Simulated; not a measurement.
# BSiGe+ (triplet): trial inputs and their diagnosis

2 inputs are run for BSiGe+ (triplet) as typed; the log has to tell whether the result can be used and what must change.

Computed with an electronic-structure code, Gaussian basis. Level: the settings change from run to run.

21 further runs of the same task are left out: 8 that didn't finish, 13 set aside as unsound or not needed.

## Step 1: The system

The geometry is a PBE0/def2-TZVP stationary point (not a proven minimum) of the parent state, kept for this charge and spin. No spin-orbit coupling is included. 

3 atoms, charge 1, spin multiplicity 3.

Atoms are counted from 1 here; the program's logs count them from 0.

Bond lengths: Ge1–B2 1.930 Å, Ge1–Si3 2.495 Å, B2–Si3 1.836 Å. Angles: B2–Ge1–Si3 46.9°, Ge1–B2–Si3 83.0°, Ge1–Si3–B2 50.1°.

Geometry (Å):

```xyz
3
BGeSi
Ge    0.0000   -0.0861    0.7635
B     0.0000    1.2324   -0.6454
Si    0.0000   -0.2518   -1.7263
```

## Step 2: Input 1

The input, in.yaml:

```yaml
crystal:
  periodic: [false, false, false]
  atoms:
    - {symbol: Ge, position_ang: [0.000000, -0.086054, 0.763499]}
    - {symbol: B, position_ang: [0.000000, 1.232394, -0.645353]}
    - {symbol: Si, position_ang: [0.000000, -0.251817, -1.726289]}
basis:
  gaussian: {orbitals: STO-3G}
total_charge: 1
magnetization: {spin_polarized: false, initial_magnetization: 2}
correlation: {method: ccsd_t, frozen_orbitals: {Ge: 20}}
accuracy: high
```

On the command line:

```bash
> dft run in.yaml --threads 1 --pin off --events-out ev --progress --plain --max-ram 2393MiB
```

Output:

```text
Functional definition: HF
  name "HF"
  cite "Fock, Z. Phys. 61, 126 (1930) doi:10.1007/BF01340294"
  parent pbe
  exchange = exact_x
  correlation = 0
Error: "frozen_orbitals" has no count for B
```

Wall time 0.03 s (1 thread of Arm Neoverse V1, shared host).

**Diagnosis.** The run was refused. The frozen-orbital counts are incomplete or too large. Cure: leave frozen_orbitals out, or give each element a count that its core has.

## Step 3: Input 2

The input, in.yaml:

```yaml
crystal:
  periodic: [false, false, false]
  atoms:
    - {symbol: Ge, position_ang: [0.000000, -0.086054, 0.763499]}
    - {symbol: B, position_ang: [0.000000, 1.232394, -0.645353]}
    - {symbol: Si, position_ang: [0.000000, -0.251817, -1.726289]}
basis:
  gaussian: {orbitals: STO-3G}
total_charge: 1
magnetization: {spin_polarized: false, initial_magnetization: 2}
correlation: {method: sc_nevpt2, electrons: outside_noble_gas, active_space: {window: {electrons: 4, orbitals: 4}, states: [{multiplicity: 3, weights: [1, 1]}], root: 5}}
```

The command is unchanged.

Output:

```text
Error: the active space averages no state 5, counted from zero
```

Wall time 0.03 s (1 thread of Arm Neoverse V1, shared host).

What is wrong: The run was refused. The root asked for lies beyond the states averaged. Fix: average more states or name a lower root.

## Step 4: How the runs ended

```tsv
input	level	ended	cause	time
1	CCSD(T) on ROHF/STO-3G	refused	the frozen-orbital counts are incomplete or too large	0.03 s
2	NEVPT2(4,4)/STO-3G	refused	the root asked for lies beyond the states averaged	0.03 s
```

2 refused.
